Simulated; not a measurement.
# LiNbO3: sliding across a plane, part 3 of 4

Aim: for LiNbO3, slide the crystal rigidly across a (0 0 -1) plane.

DFT PBE, scalar-relativistic, plane waves, PAW.

### 9 Changing settings: hubbard.sites [{species: Nb, l: d, u_eff: 6.0}], hubbard.double_counting fll, dr2_threshold 1.0e-08, eigensolver.kind davidson

Input file input.yaml:

```yaml
crystal:
  lattice:
    - [-5.1896854048, 0.0, 0.0]
    - [-2.5948427024, -4.4943993982, 0.0]
    - [-6.7465910262, -1.4981331327, 9.3443622691]
  atoms:
    - { symbol: Li, position: [-0.1406092456, 0.359185516, 0.624743452] }
    - { symbol: Li, position: [0.7593907544, 0.859185516, 0.124743452] }
    - { symbol: Li, position: [-0.1906092456, 0.109185516, 0.374743452] }
    - { symbol: Li, position: [-0.0906092456, 0.609185516, 0.874743452] }
    - { symbol: Nb, position: [0.3374447939, 0.4997896453, 0.2029310642] }
    - { symbol: Nb, position: [0.4374447939, 0.9997896453, 0.7029310642] }
    - { symbol: Nb, position: [-0.5125552061, 0.2497896453, 0.9529310642] }
    - { symbol: Nb, position: [0.3874447939, 0.7497896453, 0.4529310642] }
    - { symbol: O, position: [-0.3745320198, 0.626255587, 0.7971101613] }
    - { symbol: O, position: [0.5254679802, 0.126255587, 0.2971101613] }
    - { symbol: O, position: [-0.6219099865, 0.2631561092, 0.7971101613] }
    - { symbol: O, position: [0.2780900135, 0.7631561092, 0.2971101613] }
    - { symbol: O, position: [-0.011432542, 0.0157781425, 0.7971101613] }
    - { symbol: O, position: [-0.111432542, 0.5157781425, 0.2971101613] }
    - { symbol: O, position: [0.4754679802, 0.2657781425, 0.0471101613] }
    - { symbol: O, position: [-0.4245320198, 0.7657781425, 0.5471101613] }
    - { symbol: O, position: [0.2280900135, 0.876255587, 0.0471101613] }
    - { symbol: O, position: [0.3280900135, 0.376255587, 0.5471101613] }
    - { symbol: O, position: [0.838567458, 0.5131561092, 0.0471101613] }
    - { symbol: O, position: [-0.061432542, 0.0131561092, 0.5471101613] }
basis:
  ecutwfc: 420
kpoints:
  mp_grid: { grid: [5, 5, 3] }
hamiltonian:
  xc: pbe
  hubbard: { sites: [{ species: Nb, l: d, u_eff: 6.0 }], double_counting: fll }
scf:
  occupations: { method: gaussian, width: 0.05 }
  convergence: { dr2_threshold: 1.0e-08 }
  eigensolver: { kind: davidson }
output:
  forces: true
  eigenvalues: true
  stress: true
```

Launch:

```
$ dft run input.yaml --threads 2 --pin off --max-ram 5120MiB --backend cpu --events-out ev --progress --plain --runs-dir out
```

Log:

```text
Warning: output.stress: scf.convergence.dr2_threshold = 1e-8 eV is looser than the 2e-9 eV advised for a printed stress (1e-10 eV for each atom of the cell: 20). What an SCF threshold leaves in a stress goes as its square root, and in the free energy as the threshold itself, and one threshold admits the most on a small cell: of the crystals measured, under no hybrid functional and no lock of the moments, on runs that ended without the residual-converged pass, on stresses that held no estimate of that error, the worst erred by over 100 MPa in a component at 1e-7 eV an atom and by under 5 at 1e-10. Set scf.convergence.dr2_threshold to 2e-9 eV or tighter. The threshold is an SCF's pass mark: one that does not reach it within its budget of iterations ends unconverged, or closes short of it on a stop that the run arms, and scf.convergence.dr2_threshold's page says what that costs each kind of run
Warning: RAYON_NUM_THREADS=2 ignored (pool sized by the plan → 2); use --threads N
Li: projections on atomic orbitals take those of the free atom 1s2 2s1, of charge +0.00 (hamiltonian.pseudopotentials.projection_atoms); the dataset's partial waves leave at most 8.9e-11 of an orbital's norm unspanned inside its sphere
Nb: projections on atomic orbitals take those of the free atom [Ar 3d10] 4s2 4p6 4d4 5s1, of charge +0.00 (hamiltonian.pseudopotentials.projection_atoms); the dataset's partial waves leave at most 4.9e-6 of an orbital's norm unspanned inside its sphere
O: projections on atomic orbitals take those of the free atom [He] 2s2 2p4, of charge +0.00 (hamiltonian.pseudopotentials.projection_atoms); the dataset's partial waves leave at most 1.9e-8 of an orbital's norm unspanned inside its sphere
Engine: dft, x86_64-unknown-linux-gnu
Pseudopotentials: kind: paw
Pseudopotential: Li, paw, valence charge 3, recommended cutoff 420 eV (normal), Li.paw
Pseudopotential: Nb, paw, valence charge 13, recommended cutoff 420 eV (normal), Nb.paw
Pseudopotential: O, paw, valence charge 6, recommended cutoff 420 eV (normal), O.paw
Functional definition: PBE
  parameter kappa = 0.804
  parameter beta = 0.06672455060314922
  exchange = pbe_x(kappa = kappa, mu = beta*pi^2/3)
  correlation = pbe_c(beta = beta)
davidson cushion auto → off  (block headroom 20 ≥ Hubbard manifold empty extent 12; pin scf.eigensolver.cushion to override)
Crystal: 20 atoms, lattice volume = 217.953 Å³
Basis set: ecut = 420 eV, 4253 PW (Γ), exchange–correlation on 72×72×160 points (8 copies of the dense FFT grid, shifted against one another)
Bands: 88, of which v1, the nominal top of the filled ones, is band 68 counted from 1 (67 counted from 0)
Symmetry: 1 space group operations
Space group: P1 (ITA 1), of the structure as read, at distance tolerance 6.0e-5 Å
k-points: 38 of 75 (time reversal used)
Non-local potential: Li, projectors of the file, l = 0: 3, l = 1: 2, l = 2: 1
Non-local potential: Nb, projectors of the file, l = 0: 3, l = 1: 2, l = 2: 2, l = 3: 1
Non-local potential: O, projectors of the file, l = 0: 2, l = 1: 2, l = 2: 1
PAW form: soft (Blöchl's): semilocal exchange-correlation on the pseudo side does not see the compensation charge
PAW one-centre angular grid: Li, 110 points (default); XC on 64 Gauss nodes
PAW one-centre angular grid: Nb, 590 points (default); XC on 64 Gauss nodes
PAW one-centre angular grid: O, 110 points (default); XC on 64 Gauss nodes
Initial density: superposition of atomic densities (chi_scale 0.1, normalization cell, long waves of neutral atoms under a Hubbard term (reshape's long-wave potential 0.01 eV rms, cloud 2.30 Å wide))
Initial wavefunctions: pseudopotential atomic-orbital guess
Functional: x = pbe(κ = 0.804, μ = 0.2195149727645171), c = pbe(β = 0.06672455060314922)
iter 1 solved again at ethr=2.19e-2 eV; its pass at ethr=1.00e-1 eV (dr2=2.98e1 eV) is discarded
SCF iter   1: F=—  HF=-25802.662742 eV  |F-HF|=—  |Δ(HF+E_count)|=         —  Δρ=1.21e-1  dr2=2.97e1  ethr=2.19e-2  ⟨swp⟩=2.0  Hψ=16699  notcnv=0
preconditioner: auto → Resta (q_TF=auto, 2.522 Å⁻¹)  ε∞=4.6  [insulator: Δε(μ)=2.524 eV  Ē_g=12.955 eV  σ=0.050 eV  W_gap=1.00  n_scr=54 (ndim 8)  ℏωp=24.6 eV  f_vac=0.000  D(μ)=0.00/eV (n_scr^D=0)  ε∞_Penn≈4.6]
SCF iter   2: F=—  HF=-25797.714854 eV  |F-HF|=—  |Δ(HF+E_count)|=    4.95e0  Δρ=5.21e-2  dr2=3.13e0  ethr=2.19e-2  ⟨swp⟩=4.9  Hψ=8340  notcnv=0  defer=9
SCF iter   3: F=—  HF=-25797.508565 eV  |F-HF|=—  |Δ(HF+E_count)|=   2.06e-1  Δρ=2.25e-2  dr2=1.16e0  ethr=2.30e-3  ⟨swp⟩=4.2  Hψ=7537  notcnv=0  defer=15
iter 4 solved again at ethr=8.15e-5 eV; its pass at ethr=8.54e-4 eV (dr2=1.11e-1 eV) is discarded
SCF iter   4: F=—  HF=-25797.431303 eV  |F-HF|=—  |Δ(HF+E_count)|=   7.73e-2  Δρ=7.91e-3  dr2=1.12e-1  ethr=8.15e-5  ⟨swp⟩=3.0  Hψ=14884  notcnv=0  defer=13
SCF iter   5: F=—  HF=-25797.431622 eV  |F-HF|=—  |Δ(HF+E_count)|=   3.19e-4  Δρ=4.03e-3  dr2=3.34e-2  ethr=8.15e-5  ⟨swp⟩=5.3  Hψ=8320  notcnv=0  defer=17
SCF iter   6: F=—  HF=-25797.433406 eV  |F-HF|=—  |Δ(HF+E_count)|=   1.78e-3  Δρ=1.92e-3  dr2=7.88e-3  ethr=2.46e-5  ⟨swp⟩=4.2  Hψ=6961  notcnv=0  defer=7
SCF iter   7: F=—  HF=-25797.434420 eV  |F-HF|=—  |Δ(HF+E_count)|=   1.01e-3  Δρ=6.81e-4  dr2=1.05e-3  ethr=5.79e-6  ⟨swp⟩=4.1  Hψ=6406  notcnv=0  defer=4
SCF iter   8: F=—  HF=-25797.434881 eV  |F-HF|=—  |Δ(HF+E_count)|=   4.61e-4  Δρ=4.69e-4  dr2=4.67e-4  ethr=7.71e-7  ⟨swp⟩=4.1  Hψ=7404  notcnv=0  defer=3
SCF iter   9: F=—  HF=-25797.434874 eV  |F-HF|=—  |Δ(HF+E_count)|=   6.80e-6  Δρ=1.27e-4  dr2=3.48e-5  ethr=3.43e-7  ⟨swp⟩=4.1  Hψ=6425  notcnv=0  defer=2
SCF iter  10: F=—  HF=-25797.434925 eV  |F-HF|=—  |Δ(HF+E_count)|=   5.13e-5  Δρ=7.58e-5  dr2=1.26e-5  ethr=2.56e-8  ⟨swp⟩=3.2  Hψ=7503  notcnv=0
SCF iter  11: F=—  HF=-25797.434926 eV  |F-HF|=—  |Δ(HF+E_count)|=   1.38e-6  Δρ=2.88e-5  dr2=1.74e-6  ethr=9.27e-9  ⟨swp⟩=3.1  Hψ=7129  notcnv=0
SCF iter  12: F=—  HF=-25797.434927 eV  |F-HF|=—  |Δ(HF+E_count)|=   4.87e-7  Δρ=8.47e-6  dr2=1.86e-7  ethr=1.28e-9  ⟨swp⟩=3.0  Hψ=7002  notcnv=0
SCF iter  13: F=—  HF=-25797.434927 eV  |F-HF|=—  |Δ(HF+E_count)|=   1.78e-7  Δρ=5.83e-6  dr2=6.87e-8  ethr=1.37e-10  ⟨swp⟩=3.0  Hψ=7422  notcnv=0
SCF iter  14: F=-25797.434927 eV  HF=-25797.434927 eV  |F-HF|=2.11e-9  |Δ(HF+E_count)|=   4.17e-9  Δρ=1.80e-6  dr2=6.62e-9  ethr=5.06e-11  ⟨swp⟩=3.1  Hψ=7073  notcnv=0
SCF 1 converged in 14 iterations: F = -25797.434927 eV  dr2 = 6.62e-9
  Residual-converged pass: ⟨swp⟩=3.0  Hψ=7913  notcnv=0  max |occ|·‖R‖ = 1.9e-6 eV (tolerance 2.1e-6 eV)  dr2=7.01e-9  dr2_onsite=8.02e-10  max |Δocc| = 7.7e-163
SCF converged after 14 iterations
Free energy (F): -25797.434927 eV
Harris-Foulkes:  -25797.434927 eV  (|F-HF|=2.11e-9)
Internal energy: -25797.434927 eV  (E = F + TS)
E sigma→0 (E₀):  -25797.434927 eV
Fermi energy:    9.513597 eV
--- Per-component energies (eV) ---
  E_band       = -1128.208341
  E_kinetic    = 3805.603688
  E_local      = -9108.812313  (includes V_loc(G=0)·N_el)
  E_nonlocal   = 934.802265
  E_hartree    = 3096.850500
  E_xc         = -1635.072272
  E_vxc        = -2041.952621  (∫ρ·V_xc dr)
  E_hubbard    = 24.301230  (on-site DFT+U / exact-exchange correction)
  E_vhub       = 12.053207  (the Hubbard potential's part of the band-sum identity)
  E_paw        = -14286.194769  (= ΣΔE_a)
  E_vpaw       = -923.632866  (= ΣTr[D̂ρ^β])
  E_aug_tail   = 0.030207  (compensation charges beyond the density's cutoff)
  E_ewald      = -8628.943464
  E_smearing   = -0.000000  (= −TS)
  E_closure    = 0.000000  (closes the sum)
  Σ components = -25797.434927   (vs F -25797.434927, Δ=0.00e0)
--- Forces (eV/Å), atoms counted from 1 ---
  atom   1  Li     0.10819707    -0.00094128     0.11097762
  atom   2  Li    -1.36696751     1.72636967     0.92233881
  atom   3  Li     0.07841336     0.01022036     0.06557368
  atom   4  Li     0.04296883    -0.19772780    -1.49990289
  atom   5  Nb    -3.89455932    -5.66652656     0.86794059
  atom   6  Nb    -1.29289395    -1.28847359     0.17836037
  atom   7  Nb    98.47502173    34.04927066  -139.40192633
  atom   8  Nb    -0.03785806     0.07134906     0.05523647
  atom   9  O     -0.39778759     1.08476464     0.83147138
  atom  10  O      0.32707351     0.85082248    -0.12708419
  atom  11  O      2.98411530     0.34117361    -2.67549470
  atom  12  O     -0.04618722    -0.29539428     0.13807716
  atom  13  O      0.68028494    -0.16803572     1.22274343
  atom  14  O      0.51871512     0.50610862    -0.07397356
  atom  15  O    -94.84750566   -31.94810100   137.04208290
  atom  16  O     -0.14357260     0.02189625    -0.08358176
  atom  17  O     -1.02520407     1.04302683     1.12472771
  atom  18  O      0.22045653     0.20670184    -0.01218088
  atom  19  O     -0.45883094    -0.22570902     1.32559505
  atom  20  O      0.07611536    -0.12078817    -0.01093822
  max |Σ_I F_I| component: 4.27e-5 eV/Å
--- Stress (GPa, compression-positive) ---
       44.282910      14.312047     -70.452906
       14.312048       6.599267     -24.374467
      -70.452899     -24.374464      95.604895
  P = ⅓ Tr σ = 48.8290 GPa (488.290 kbar)
--- Band table (eV; the first three rows and the last of 38) ---
  k-point 0: bands = ["-53.5948", "-47.9839", "-47.9395", "-47.7819", "-36.3674", "-35.4860", "-35.2698", "-34.6064", "-32.4468", "-25.7310", "-25.6447", "-24.3885", "-24.1394", "-24.1276", "-24.0716", "-23.9973", "-23.9704", "-23.9215", "-23.8996", "-23.8182", "-10.4678", "-9.3892", "-9.0096", "-8.7504", "-8.6971", "-8.5230", "-8.4525", "-8.2763", "-8.1328", "-7.7780", "-7.3340", "-6.7908", "-5.0966", "-4.8487", "0.5873", "3.2945", "3.3981", "3.5232", "3.6939", "3.7756", "4.0588", "4.0784", "4.1363", "4.3780", "4.5652", "4.6504", "4.7391", "5.0556", "5.1032", "5.3793", "5.5326", "5.7138", "5.8286", "5.8703", "6.0961", "6.3313", "6.4732", "6.6259", "6.7636", "6.8472", "6.9485", "7.0899", "7.2616", "7.2706", "7.5292", "7.7501", "8.0163", "8.5628", "10.7052", "11.2132", "11.5444", "11.6721", "11.9416", "12.0648", "12.2537", "12.5167", "12.6118", "12.6768", "13.0626", "13.1921", "14.0869", "14.7849", "14.9442", "15.3995", "15.5491", "15.8067", "16.0187", "16.5298"]
  k-point 1: bands = ["-53.5948", "-47.9839", "-47.9395", "-47.7819", "-36.3674", "-35.4860", "-35.2698", "-34.6064", "-32.4469", "-25.7310", "-25.6447", "-24.3885", "-24.1394", "-24.1276", "-24.0716", "-23.9977", "-23.9701", "-23.9215", "-23.8995", "-23.8183", "-10.4575", "-9.4502", "-8.9581", "-8.7426", "-8.7111", "-8.5375", "-8.4452", "-8.2363", "-8.1250", "-7.8066", "-7.3393", "-6.7914", "-5.0970", "-4.8495", "0.5931", "3.3086", "3.3615", "3.6121", "3.6569", "3.7846", "4.0288", "4.0862", "4.1807", "4.3738", "4.4640", "4.6353", "4.7006", "4.9736", "5.0842", "5.3990", "5.6287", "5.7224", "5.8990", "6.0041", "6.1479", "6.3082", "6.4118", "6.6661", "6.7497", "6.8351", "6.9411", "7.0370", "7.1325", "7.3682", "7.5056", "7.7573", "8.0077", "8.5349", "10.7471", "11.1469", "11.5737", "11.6797", "11.9227", "12.1319", "12.2506", "12.5111", "12.6198", "12.7148", "12.9706", "13.2148", "14.2497", "14.7424", "14.9075", "15.1040", "15.7281", "15.8567", "15.9523", "16.4868"]
  k-point 2: bands = ["-53.5944", "-47.9830", "-47.9392", "-47.7812", "-36.3669", "-35.4853", "-35.2691", "-34.6053", "-32.4466", "-25.7315", "-25.6449", "-24.3896", "-24.1404", "-24.1304", "-24.0726", "-23.9948", "-23.9708", "-23.9200", "-23.8996", "-23.8182", "-10.4405", "-9.3165", "-9.0092", "-8.7379", "-8.6628", "-8.6057", "-8.4091", "-8.2618", "-8.1954", "-7.8163", "-7.2952", "-6.8221", "-5.1053", "-4.8546", "0.5543", "3.2051", "3.2991", "3.5605", "3.6375", "3.7845", "3.9267", "4.1293", "4.2496", "4.4092", "4.5556", "4.5995", "4.7678", "5.0521", "5.1742", "5.4582", "5.6772", "5.7660", "5.8674", "6.0261", "6.0946", "6.3734", "6.4443", "6.6008", "6.7090", "6.7819", "6.9067", "7.0628", "7.1898", "7.2557", "7.4855", "7.6922", "8.0224", "8.4210", "10.6800", "11.1904", "11.4137", "11.6748", "11.9317", "12.0928", "12.2174", "12.5649", "12.6983", "12.7302", "12.8749", "13.3911", "14.3102", "14.8061", "14.9463", "15.2633", "15.6622", "15.9665", "16.0790", "16.5057"]
  k-point 37: bands = ["-53.5937", "-47.9812", "-47.9384", "-47.7799", "-36.3655", "-35.4837", "-35.2676", "-34.6034", "-32.4460", "-25.7316", "-25.6453", "-24.3907", "-24.1431", "-24.1320", "-24.0809", "-23.9939", "-23.9630", "-23.9209", "-23.8994", "-23.8176", "-10.4085", "-9.0754", "-8.9245", "-8.7783", "-8.7171", "-8.5966", "-8.4218", "-8.3246", "-8.2771", "-7.8692", "-7.2256", "-6.9263", "-5.1004", "-4.8716", "0.5531", "3.0446", "3.1142", "3.2743", "3.5733", "3.7383", "3.9850", "4.1595", "4.4356", "4.5503", "4.6556", "4.8578", "5.0742", "5.1858", "5.3514", "5.4219", "5.5630", "5.7922", "5.9041", "6.0065", "6.1230", "6.2061", "6.3170", "6.4946", "6.6267", "6.6821", "6.8147", "7.0231", "7.0943", "7.3375", "7.5553", "7.6607", "7.9368", "8.3186", "10.6073", "11.1150", "11.3949", "11.6527", "11.9773", "12.0578", "12.1802", "12.3291", "12.5444", "12.6874", "12.9348", "13.7876", "14.7761", "14.9570", "15.0749", "15.3547", "15.5456", "16.0002", "16.4895", "16.6298"]
Occupation matrices written to <dir>
```

Wall time 44 s (2 threads of Intel Xeon 6975P-C (Granite Rapids), shared host); peak memory 1.2 GiB.

| run | ending | energy change | pressure (GPa) | gap (eV) | force (eV/Å) | cycles | time |
| --- | --- | --- | --- | --- | --- | --- | --- |
| step 8 | converged | 0 | 47.4 | 1.03 | 174.18 | 12 | 21 s |
| variant | converged | +1.26 eV/atom (Hubbard term changed: no physical gain or loss) | 48.8 | 1.90 | 174.04 | 14 | 44 s |

Changing the Hubbard U, double counting of the Hubbard term, convergence setting and solver moves the energy by +1.26 eV/atom, and the pressure goes from 47.4 to 48.8 GPa, the gap on the mesh goes from 1.03 to 1.90 eV and the largest force goes from 174.18 to 174.04 eV/Å. The U term adds an energy of its own, so the shift says nothing about which run is better. Cost: 14 SCF cycles against 12, 44 s against 21 s.

### 10 Point f = 0.100

Input file input.yaml:

```yaml
crystal:
  lattice:
    - [-5.1896854048, 0.0, 0.0]
    - [-2.5948427024, -4.4943993982, 0.0]
    - [-3.1138112429, -1.4981331327, 9.3443622691]
  atoms:
    - { symbol: Li, position: [0.2967111708, 0.359185516, 0.624743452] }
    - { symbol: Li, position: [0.8467111708, 0.859185516, 0.124743452] }
    - { symbol: Li, position: [0.0717111708, 0.109185516, 0.374743452] }
    - { symbol: Li, position: [0.5217111708, 0.609185516, 0.874743452] }
    - { symbol: Nb, position: [0.4794965388, 0.4997896453, 0.2029310642] }
    - { symbol: Nb, position: [0.9294965388, 0.9997896453, 0.7029310642] }
    - { symbol: Nb, position: [0.1544965388, 0.2497896453, 0.9529310642] }
    - { symbol: Nb, position: [0.7044965388, 0.7497896453, 0.4529310642] }
    - { symbol: O, position: [0.1834450931, 0.626255587, 0.7971101613] }
    - { symbol: O, position: [0.7334450931, 0.126255587, 0.2971101613] }
    - { symbol: O, position: [-0.0639328736, 0.2631561092, 0.7971101613] }
    - { symbol: O, position: [0.4860671264, 0.7631561092, 0.2971101613] }
    - { symbol: O, position: [0.5465445709, 0.0157781425, 0.7971101613] }
    - { symbol: O, position: [0.0965445709, 0.5157781425, 0.2971101613] }
    - { symbol: O, position: [0.5084450931, 0.2657781425, 0.0471101613] }
    - { symbol: O, position: [-0.0415549069, 0.7657781425, 0.5471101613] }
    - { symbol: O, position: [0.2610671264, 0.876255587, 0.0471101613] }
    - { symbol: O, position: [0.7110671264, 0.376255587, 0.5471101613] }
    - { symbol: O, position: [0.8715445709, 0.5131561092, 0.0471101613] }
    - { symbol: O, position: [0.3215445709, 0.0131561092, 0.5471101613] }
basis:
  ecutwfc: 420
kpoints:
  mp_grid: { grid: [5, 5, 3] }
hamiltonian:
  xc: pbe
scf:
  occupations: { method: gaussian, width: 0.05 }
output:
  forces: true
  stress: true
  eigenvalues: true
```

Launch:

```
$ dft run input.yaml --threads 2 --pin off --max-ram 5120MiB --backend cpu --events-out ev --progress --plain --runs-dir out
```

Log, shortened:

```text
[...]
SCF converged after 8 iterations
Free energy (F): -25856.873771 eV
[...]
E sigma→0 (E₀):  -25856.873771 eV
Fermi energy:    8.997305 eV
[...]
--- Forces (eV/Å), atoms counted from 1 ---
  atom   1  Li    -0.03760346     0.00835985    -0.01504421
  atom   2  Li     0.40281470    -0.24257805     0.20075380
  atom   3  Li    -0.03641209     0.00601634    -0.01187055
  atom   4  Li     0.14878573     0.15336504    -0.02532807
  atom   5  Nb     1.97019302     1.49662072     0.06433611
  atom   6  Nb     0.38996170     0.26816352    -0.10077561
  atom   7  Nb    -4.27297521     3.33346116    -5.86903116
  atom   8  Nb     0.06312353    -0.01860450    -0.10245312
[...]
--- Stress (GPa, compression-positive) ---
       -1.655172      -2.393983       6.749263
       -2.393983       8.226127      -1.711086
        6.749262      -1.711087       4.408457
  P = ⅓ Tr σ = 3.6598 GPa (36.598 kbar)
--- Band table (eV; the first three rows and the last of 38) ---
[...]
```

Wall time 15 s (2 threads of Intel Xeon 6975P-C (Granite Rapids), shared host); peak memory 0.87 GiB.

### 11 f = 0.300

Input file input.yaml:

```yaml
crystal:
  lattice:
    - [-5.1896854048, 0.0, 0.0]
    - [-2.5948427024, -4.4943993982, 0.0]
    - [-4.1517483238, -1.4981331327, 9.3443622691]
  atoms:
    - { symbol: Li, position: [0.1717624804, 0.359185516, 0.624743452] }
    - { symbol: Li, position: [0.8217624804, 0.859185516, 0.124743452] }
    - { symbol: Li, position: [-0.0032375196, 0.109185516, 0.374743452] }
    - { symbol: Li, position: [0.3467624804, 0.609185516, 0.874743452] }
    - { symbol: Nb, position: [0.438910326, 0.4997896453, 0.2029310642] }
    - { symbol: Nb, position: [0.788910326, 0.9997896453, 0.7029310642] }
    - { symbol: Nb, position: [-0.036089674, 0.2497896453, 0.9529310642] }
    - { symbol: Nb, position: [0.613910326, 0.7497896453, 0.4529310642] }
    - { symbol: O, position: [0.0240230608, 0.626255587, 0.7971101613] }
    - { symbol: O, position: [0.6740230608, 0.126255587, 0.2971101613] }
    - { symbol: O, position: [-0.2233549059, 0.2631561092, 0.7971101613] }
    - { symbol: O, position: [0.4266450941, 0.7631561092, 0.2971101613] }
    - { symbol: O, position: [0.3871225386, 0.0157781425, 0.7971101613] }
    - { symbol: O, position: [0.0371225386, 0.5157781425, 0.2971101613] }
    - { symbol: O, position: [0.4990230608, 0.2657781425, 0.0471101613] }
    - { symbol: O, position: [-0.1509769392, 0.7657781425, 0.5471101613] }
    - { symbol: O, position: [0.2516450941, 0.876255587, 0.0471101613] }
    - { symbol: O, position: [0.6016450941, 0.376255587, 0.5471101613] }
    - { symbol: O, position: [0.8621225386, 0.5131561092, 0.0471101613] }
    - { symbol: O, position: [0.2121225386, 0.0131561092, 0.5471101613] }
basis:
  ecutwfc: 420
kpoints:
  mp_grid: { grid: [5, 5, 3] }
hamiltonian:
  xc: pbe
scf:
  occupations: { method: gaussian, width: 0.05 }
output:
  forces: true
  stress: true
  eigenvalues: true
```

Launch:

```
$ dft run input.yaml --threads 2 --pin off --max-ram 5120MiB --backend cpu --events-out ev --progress --plain --runs-dir out
```

Log, shortened:

```text
Warning: RAYON_NUM_THREADS=2 ignored (pool sized by the plan → 2); use --threads N
[...]
[... 5 set-up lines as earlier in the session ...]
[...]
Crystal: 20 atoms, lattice volume = 217.953 Å³
[...]
  atom   5  Nb     2.21337940    -0.70515659     0.83245597
  atom   6  Nb     0.18815388    -0.28084052    -0.32489606
  atom   7  Nb     1.57374028     4.94572240    -4.54996667
  atom   8  Nb     0.09300753     0.05353638    -0.22006120
[...]
--- Stress (GPa, compression-positive) ---
       -4.437121       4.304639       2.079577
        4.304639       3.013963      -3.694760
        2.079577      -3.694761       9.023115
  P = ⅓ Tr σ = 2.5333 GPa (25.333 kbar)
--- Band table (eV; the first three rows and the last of 38) ---
[...]
```

It took 17 s on 2 threads of Intel Xeon 6975P-C (Granite Rapids), shared host; peak memory 0.89 GiB.

(Part 3 of 4 ends here.)
